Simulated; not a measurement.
# HfB2: stress in a strained cell

HfB2 is deformed so: equal xx and yy strain of -1 %. What stress and forces result, by LAPW, PAW and all-electron datasets made for the crystal?

Method: DFT PBEsol, scalar-relativistic.

### Step 1. The starting structure

It takes space group P6/mmm (No. 191, hexagonal). The conventional cell has a = 3.140 Å, b = 3.140 Å, c = 3.480 Å, α = 90.00°, β = 90.00°, γ = 120.00°. Around Hf (site symmetry 6/mmm) lie 12 B at 2.51 Å. B (site symmetry -6m2) has 3 B at 1.81 Å and 6 Hf at 2.51 Å in its first shell of neighbours.

Coordinates:

```xyz
3
Lattice="3.1400 0.0000 0.0000 -1.5700 2.7193 0.0000 0.0000 0.0000 3.4800" Properties=species:S:1:pos:R:3 pbc="T T T"
Hf    0.0000    0.0000    0.0000
B     0.0000    1.8129    1.7400
B     1.5700    0.9064    1.7400
```

Atoms are numbered in the order of the input: Hf1, B2, B3.

### Step 2. After the deformation

Space group P6/mmm before, P6/mmm after.

### Step 3. LAPW, all electrons

input.yaml

```yaml
crystal:
  lattice:
    - [3.1086000995, 0.0, 0.0]
    - [-1.5543000498, 2.6921266564, 0.0]
    - [0.0, 0.0, 3.48]
  atoms:
    - { symbol: Hf, position: [0.0, 0.0, 0.0] }
    - { symbol: B, position: [0.3333333333, 0.6666666667, 0.5] }
    - { symbol: B, position: [0.6666666667, 0.3333333333, 0.5] }
kpoints:
  mp_grid: { grid: [15, 15, 12] }
  band_path:
    path:
      - [0.0, 0.0, 0.0]
      - [0.5, 0.0, 0.0]
      - [0.3333333333, 0.3333333333, 0.0]
      - [0.0, 0.0, 0.0]
      - [0.0, 0.0, 0.5]
      - [0.5, 0.0, 0.5]
      - [0.3333333333, 0.3333333333, 0.5]
      - [0.0, 0.0, 0.5]
      - [0.5, 0.0, 0.5]
    npoints: 5
scf:
  occupations: { method: fermi_dirac, width: 0.03 }
hamiltonian:
  xc: pbesol
  pseudopotentials: { kind: all_electron, lapw: { basis_error: 0.001 } }
output:
  forces: true
  stress: true
  eigenvalues: true
```

Launch:

```sh
$ dft run input.yaml --threads 1 --pin off --max-ram 4096MiB --backend cpu --events-out ev --progress --plain --runs-dir out
```

The log of the run:

```text
LAPW: plane waves up to 8.767 Å⁻¹, error target 1.0e-3 eV per atom; small_component_spin mean_spin; B in spheres of 0.897 Å, 5 of its electrons in bands, Dirac shells []; Hf in spheres of 1.387 Å, 42 of its electrons in bands, Dirac shells []
Engine: dft
Pseudopotentials: kind: all_electron
Pseudopotential: Hf, LAPW, valence charge 42, Koelling and Harmon's equation, gaussian nucleus
Pseudopotential: B, LAPW, valence charge 5, Koelling and Harmon's equation, gaussian nucleus
Functional definition: PBEsol
  exchange = pbesol_x
  correlation = pbesol_c
Crystal: 3 atoms, lattice volume = 29.123 Å³
Basis set: ecut = 292.84059988455994 eV, 339 PW (Γ), exchange–correlation at level 2
Bands: 32, of which v1, the nominal top of the filled ones, is band 26 counted from 1 (25 counted from 0)
Symmetry: 24 space group operations
Space group: P6/mmm (ITA 191), of the structure as read, at distance tolerance 3.1e-5 Å
k-points: 189 of 2700
Non-local potential: Hf, projectors of the file, none
Non-local potential: B, projectors of the file, none
Initial density: superposition of atomic densities (chi_scale 0.1, normalization cell, long waves kept (reshape's long-wave potential 0.00 eV rms))
Initial wavefunctions: plane waves of lowest kinetic energy (no species holds an atomic orbital)
Functional: x = pbesol(κ = 0.804, μ = 0.12345679012345678), c = pbesol(β = 0.046)
iter 1 solved again at ethr=6.37e-3 eV; its pass at ethr=1.00e-1 eV (dr2=3.31e0 eV) is discarded
SCF iter   1: F=—  HF=-411477.432038 eV  |F-HF|=—  |Δ(HF+E_count)|=         —  Δρ=7.77e-2  dr2=3.31e0  ethr=6.37e-3  ⟨swp⟩=2.0  Hψ=37652  notcnv=0
preconditioner: auto → Resta (q_TF=auto, 3.005 Å⁻¹)  ε∞=5.6  [insulator: Δε(μ)=0.133 eV  Ē_g=17.639 eV  σ=0.030 eV  W_gap=0.80  n_scr=20 (ndim 8)  ℏωp=37.7 eV  f_vac=0.000  D(μ)=0.19/eV (n_scr^D=0)  ε∞_Penn≈5.6]
SCF iter   2: F=—  HF=-411476.266445 eV  |F-HF|=—  |Δ(HF+E_count)|=    1.17e0  Δρ=3.05e-2  dr2=4.84e-1  ethr=6.37e-3  ⟨swp⟩=3.0  Hψ=17668  notcnv=0
preconditioner: auto → Kerker (q_TF=auto, 3.005 Å⁻¹)  [metal: Δε(μ)=0.172 eV  Ē_g=18.972 eV  σ=0.030 eV  W_gap=0.50  n_scr=20 (ndim 8)  ℏωp=37.7 eV  f_vac=0.000  D(μ)=0.21/eV (n_scr^D=0)]
SCF iter   3: F=—  HF=-411476.171758 eV  |F-HF|=—  |Δ(HF+E_count)|=   9.47e-2  Δρ=1.97e-2  dr2=2.12e-1  ethr=9.31e-4  ⟨swp⟩=2.0  Hψ=18263  notcnv=0
SCF iter   4: F=—  HF=-411476.071932 eV  |F-HF|=—  |Δ(HF+E_count)|=         —  Δρ=8.98e-3  dr2=3.94e-2  ethr=4.08e-4  ⟨swp⟩=2.4  Hψ=17638  notcnv=0
the basis was enlarged: its passes take 236.1 KiB over the memory plan, 1 of 1 planned eigensolver slots
iter 5 solved again at ethr=3.50e-6 eV; its pass at ethr=7.57e-5 eV (dr2=1.82e-3 eV) is discarded
SCF iter   5: F=—  HF=-411476.065679 eV  |F-HF|=—  |Δ(HF+E_count)|=   6.25e-3  Δρ=2.09e-3  dr2=1.82e-3  ethr=3.50e-6  ⟨swp⟩=2.0  Hψ=30733  notcnv=0
SCF iter   6: F=—  HF=-411476.065659 eV  |F-HF|=—  |Δ(HF+E_count)|=   2.00e-5  Δρ=7.98e-4  dr2=2.06e-4  ethr=3.49e-6  ⟨swp⟩=2.0  Hψ=17203  notcnv=0
SCF iter   7: F=—  HF=-411476.065652 eV  |F-HF|=—  |Δ(HF+E_count)|=   7.17e-6  Δρ=1.40e-4  dr2=5.71e-6  ethr=3.96e-7  ⟨swp⟩=2.0  Hψ=17203  notcnv=0
SCF iter   8: F=—  HF=-411476.065652 eV  |F-HF|=—  |Δ(HF+E_count)|=   8.22e-8  Δρ=3.84e-5  dr2=2.90e-7  ethr=1.10e-8  ⟨swp⟩=2.0  Hψ=17203  notcnv=0
SCF iter   9: F=-411476.065652 eV  HF=-411476.065652 eV  |F-HF|=1.64e-8  |Δ(HF+E_count)|=   9.37e-9  Δρ=9.36e-6  dr2=2.47e-8  ethr=5.57e-10  ⟨swp⟩=2.0  Hψ=17203  notcnv=0
SCF 1 converged in 9 iterations: F = -411476.065652 eV  dr2 = 2.47e-8
NSCF: frozen V_eff on 41 k-points
SCF converged after 9 iterations
Free energy (F): -411476.065652 eV
Harris-Foulkes:  -411476.065652 eV  (|F-HF|=1.64e-8)
Internal energy: -411476.064979 eV  (E = F + TS)
E sigma→0 (E₀):  -411476.065316 eV
Entropy (-TS):   -0.000673 eV (-0.224 meV/atom)
Fermi energy:    21.216340 eV
--- Per-component energies (eV) ---
  E_band       = -4358.557000
  E_kinetic    = 457644.167515
  E_xc         = -8509.652587
  E_electrostatic = -860610.579907  (all electrons and nuclei)
  E_smearing   = -0.000673  (= −TS)
  E_closure    = 0.000000  (closes the sum)
  E_atoms      = -411450.748255  (free atoms, spherical and without spin; not in F)
  Σ components = -411476.065652   (vs F -411476.065652, Δ=0.00e0)
  Basis errors (estimates in eV, not in F): energy 4.4e-4 per atom: plane waves 3.9e-4 (2.1e-4 summed), levels above the bands 1.1e-81, relativity 2.0e-8, radial functions 4.4e-5, core shells 7.4e-8; eigenvalues (radial functions only) 3.8e-6; not estimated: angular momenta, meshes, grids; target (lapw.basis_error) 1.0e-3; muffin-tin radii B 0.897 Å, Hf 1.387 Å
--- Forces (eV/Å), atoms counted from 1 ---
  atom   1  Hf     0.00000000     0.00000000     0.00000000
  atom   2  B      0.00000000    -0.00000000     0.00000000
  atom   3  B      0.00000000     0.00000000     0.00000000
  max |Σ_I F_I| component: 5.55e-17 eV/Å
--- Stress (GPa, compression-positive) ---
        2.960521      -0.000000       0.000000
       -0.000000       2.960521       0.000000
        0.000000       0.000000      -2.768593
  P = ⅓ Tr σ = 1.0508 GPa (10.508 kbar)
--- Band table (eV; the first three rows and the last of 189) ---
  k-point 0: bands = ["-351.6499", "-351.6206", "-351.6206", "-179.7220", "-179.7171", "-179.7171", "-179.6924", "-179.6924", "-151.0921", "-151.0795", "-40.4793", "-9.3787", "-8.8421", "-8.8421", "7.3641", "9.5422", "9.5597", "9.5787", "9.5787", "9.5800", "9.5800", "9.6799", "18.0511", "18.3291", "18.3291", "18.4169", "25.2752", "25.2752", "25.8486", "25.8486", "26.3818", "26.3818"]
  k-point 1: bands = ["-351.6499", "-351.6206", "-351.6206", "-179.7220", "-179.7171", "-179.7171", "-179.6924", "-179.6924", "-151.0921", "-151.0795", "-40.4788", "-9.3985", "-8.8407", "-8.8407", "7.4768", "9.5411", "9.5597", "9.5785", "9.5785", "9.5801", "9.5801", "9.6799", "17.1622", "18.4013", "18.4013", "19.2659", "24.4757", "24.4757", "25.6111", "25.6111", "26.6052", "27.3535"]
  k-point 2: bands = ["-351.6499", "-351.6206", "-351.6206", "-179.7220", "-179.7171", "-179.7171", "-179.6924", "-179.6924", "-151.0921", "-151.0795", "-40.4775", "-9.4521", "-8.8369", "-8.8369", "7.8030", "9.5384", "9.5596", "9.5743", "9.5743", "9.5842", "9.5842", "9.6799", "16.0813", "18.6147", "18.6147", "20.2505", "23.4821", "23.4821", "24.9858", "24.9858", "26.5933", "28.8537"]
  k-point 188: bands = ["-351.6499", "-351.6206", "-351.6206", "-179.7219", "-179.7171", "-179.7171", "-179.6924", "-179.6924", "-151.0858", "-151.0858", "-40.4091", "-9.4453", "-9.3913", "-9.3913", "9.5534", "9.5534", "9.5729", "9.5730", "9.5730", "9.5909", "9.6519", "12.0671", "12.0671", "15.6464", "18.0558", "18.0558", "25.5972", "26.8074", "28.2752", "28.2752", "28.6566", "28.6566"]
```

It took 44 s on 1 thread of Intel Xeon Platinum 8124M at 3.00GHz (Skylake/Cascade Lake), shared host; peak memory 0.69 GiB.

Read from it: pressure 1.05 GPa; no gap.

### Step 4. Frozen-core PAW

input.yaml

```yaml
crystal:
  lattice:
    - [3.1086000995, 0.0, 0.0]
    - [-1.5543000498, 2.6921266564, 0.0]
    - [0.0, 0.0, 3.48]
  atoms:
    - { symbol: Hf, position: [0.0, 0.0, 0.0] }
    - { symbol: B, position: [0.3333333333, 0.6666666667, 0.5] }
    - { symbol: B, position: [0.6666666667, 0.3333333333, 0.5] }
kpoints:
  mp_grid: { grid: [15, 15, 12] }
scf:
  occupations: { method: fermi_dirac, width: 0.03 }
hamiltonian:
  xc: pbesol
  pseudopotentials: { kind: paw }
output:
  forces: true
  stress: true
  eigenvalues: true
  efg: { contact_densities: true }
```

Launch:

```sh
$ dft run input.yaml --threads 1 --pin off --max-ram 4096MiB --backend cpu --events-out ev --progress --plain --runs-dir out
```

The log of the run:

```text
Hf: output.efg is read without spin–orbit coupling, which moves field gradients at and beside such atoms by some per cent and up to a factor of two; PAW files take it under magnetization.noncollinear and magnetization.spin_orbit
[... 1 set-up line as earlier in the session ...]
Pseudopotentials: kind: paw
Pseudopotential: Hf, paw, valence charge 26, recommended cutoff 420 eV (normal)
Pseudopotential: B, paw, valence charge 3, recommended cutoff 420 eV (normal)
[... 3 set-up lines as earlier in the session ...]
Crystal: 3 atoms, lattice volume = 29.123 Å³
Basis set: ecut = 420 eV, 563 PW (Γ), exchange–correlation on 48×48×48 points (8 copies of the dense FFT grid, shifted against one another)
Bands: 20, of which v1, the nominal top of the filled ones, is band 16 counted from 1 (15 counted from 0)
[... 2 set-up lines as earlier in the session ...]
k-points: 189 of 2700
Non-local potential: Hf, projectors of the file, l = 0: 3, l = 1: 2, l = 2: 2, l = 3: 3
Non-local potential: B, projectors of the file, l = 0: 2, l = 1: 2, l = 2: 1
PAW form: soft (Blöchl's): semilocal exchange-correlation on the pseudo side does not see the compensation charge
PAW frozen core: Hf, regenerated for the run's functional, and the local potential with it (the file was generated under x = pbe(κ = 0.804, μ = 0.2195149727645171), c = pbe(β = 0.06672455060314922))
PAW frozen core: B, regenerated for the run's functional, and the local potential with it (the file was generated under x = pbe(κ = 0.804, μ = 0.2195149727645171), c = pbe(β = 0.06672455060314922))
PAW one-centre angular grid: Hf, 590 points (default); XC on 64 Gauss nodes
PAW one-centre angular grid: B, 110 points (default); XC on 64 Gauss nodes
Initial density: superposition of atomic densities (neutral atoms: chi_scale 0, normalization atom), corrected by the library's trained network
Initial wavefunctions: pseudopotential atomic-orbital guess
[... 1 set-up line as earlier in the session ...]
SCF iter   1: F=—  HF=-15906.605566 eV  |F-HF|=—  |Δ(HF+E_count)|=         —  Δρ=5.67e-3  dr2=1.60e-2  ethr=1.77e-3  ⟨swp⟩=4.5  Hψ=14950  notcnv=0
preconditioner: auto → none  [metal: Δε(μ)=0.024 eV  Ē_g=17.479 eV  σ=0.030 eV  W_gap=0.20  n_scr=8 (ndim 8)  ℏωp=37.7 eV  f_vac=0.000  D(μ)=0.26/eV (n_scr^D=0)  sad-step TF]
SCF iter   2: F=—  HF=-15906.601924 eV  |F-HF|=—  |Δ(HF+E_count)|=   3.64e-3  Δρ=3.22e-3  dr2=5.53e-3  ethr=5.00e-5  ⟨swp⟩=1.9  Hψ=5822  notcnv=0
SCF iter   3: F=—  HF=-15906.600697 eV  |F-HF|=—  |Δ(HF+E_count)|=   1.23e-3  Δρ=1.34e-3  dr2=8.08e-4  ethr=1.73e-5  ⟨swp⟩=2.1  Hψ=6109  notcnv=0  defer=1
SCF iter   4: F=—  HF=-15906.600267 eV  |F-HF|=—  |Δ(HF+E_count)|=   4.30e-4  Δρ=1.53e-4  dr2=2.86e-6  ethr=2.52e-6  ⟨swp⟩=2.0  Hψ=6785  notcnv=0  defer=1
SCF iter   5: F=—  HF=-15906.600284 eV  |F-HF|=—  |Δ(HF+E_count)|=   1.79e-5  Δρ=2.94e-5  dr2=2.09e-7  ethr=8.94e-9  ⟨swp⟩=2.0  Hψ=6796  notcnv=0  defer=1
SCF iter   6: F=-15906.600284 eV  HF=-15906.600284 eV  |F-HF|=1.53e-9  |Δ(HF+E_count)|=   2.62e-8  Δρ=4.29e-6  dr2=1.45e-9  ethr=3.13e-10  ⟨swp⟩=4.5  Hψ=14099  notcnv=0
SCF 1 converged in 6 iterations: F = -15906.600284 eV  dr2 = 1.45e-9
SCF converged after 6 iterations
Free energy (F): -15906.600284 eV
Harris-Foulkes:  -15906.600284 eV  (|F-HF|=1.53e-9)
Internal energy: -15906.599612 eV  (E = F + TS)
E sigma→0 (E₀):  -15906.599948 eV
Entropy (-TS):   -0.000672 eV (-0.224 meV/atom)
Fermi energy:    20.815367 eV
--- Per-component energies (eV) ---
  E_band       = 139.846725
  E_kinetic    = 527.963945
  E_local      = -5235.616969  (includes V_loc(G=0)·N_el)
  E_nonlocal   = -1215.912424
  E_hartree    = 2498.898435
  E_xc         = -365.144785
  E_vxc        = -346.866618  (∫ρ·V_xc dr)
  E_paw        = -6959.067970  (= ΣΔE_a)
  E_vpaw       = 1412.480669  (= ΣTr[D̂ρ^β])
  E_aug_tail   = -0.000008  (compensation charges beyond the density's cutoff)
  E_ewald      = -5159.000350
  E_core_change = 1.280513  (= ΣΔE_core)
  E_smearing   = -0.000672  (= −TS)
  E_closure    = -0.000000  (closes the sum)
  Σ components = -15906.600284   (vs F -15906.600284, Δ=0.00e0)
--- Forces (eV/Å), atoms counted from 1 ---
  atom   1  Hf     0.00000000     0.00000000     0.00000000
  atom   2  B      0.00000000    -0.00000000     0.00000000
  atom   3  B      0.00000000     0.00000000     0.00000000
  max |Σ_I F_I| component: 1.48e-16 eV/Å
--- Stress (GPa, compression-positive) ---
        2.927123      -0.000000       0.000000
        0.000000       2.927123       0.000000
        0.000000       0.000000      -2.893360
  P = ⅓ Tr σ = 0.9870 GPa (9.870 kbar)
--- PAW observables at the nuclei: V_zz in 10²¹ V/m², potentials from the cell's mean, atoms counted from 1 ---
  atom   1  Hf V_zz =   +11.369478   η = 0.0000   by run symmetry: allowed
            electrostatic potential = -14184.839925 V   contact ρ = 7519016.834635 e/Å³
  atom   2  B  V_zz =    +0.115929   η = 0.0000   by run symmetry: allowed
            electrostatic potential = -336.549075 V   contact ρ = 481.285917 e/Å³
  atom   3  B  V_zz =    +0.115929   η = 0.0000   by run symmetry: allowed
            electrostatic potential = -336.549075 V   contact ρ = 481.285917 e/Å³
--- Band table (eV; the first three rows and the last of 189) ---
  k-point 0: bands = ["-40.8786", "-9.7823", "-9.2419", "-9.2419", "6.9634", "9.1407", "9.1614", "9.1776", "9.1776", "9.1798", "9.1798", "9.2817", "17.6508", "17.9318", "17.9318", "18.0159", "24.8723", "24.8723", "25.4505", "25.4505"]
  k-point 1: bands = ["-40.8782", "-9.8021", "-9.2406", "-9.2406", "7.0761", "9.1396", "9.1614", "9.1782", "9.1782", "9.1790", "9.1790", "9.2817", "16.7622", "18.0039", "18.0039", "18.8646", "24.0737", "24.0737", "25.2127", "25.2127"]
  k-point 2: bands = ["-40.8768", "-9.8557", "-9.2367", "-9.2367", "7.4024", "9.1369", "9.1613", "9.1741", "9.1741", "9.1831", "9.1831", "9.2817", "15.6816", "18.2170", "18.2170", "19.8486", "23.0809", "23.0809", "24.5869", "24.5869"]
  k-point 188: bands = ["-40.8085", "-9.8488", "-9.7910", "-9.7910", "9.1531", "9.1531", "9.1715", "9.1719", "9.1719", "9.1926", "9.2537", "11.6672", "11.6672", "15.2476", "17.6569", "17.6569", "25.1957", "26.4047", "27.8718", "27.8718"]
```

Wall time 6.9 s (1 thread of Intel Xeon Platinum 8124M at 3.00GHz (Skylake/Cascade Lake), shared host); peak memory 0.49 GiB.

In short: pressure 0.99 GPa; no gap; Vzz Hf1 11.37 (η = 0.00), B2 0.12 (η = 0.00) (10²¹ V/m²).

[end of part 1 of 2]
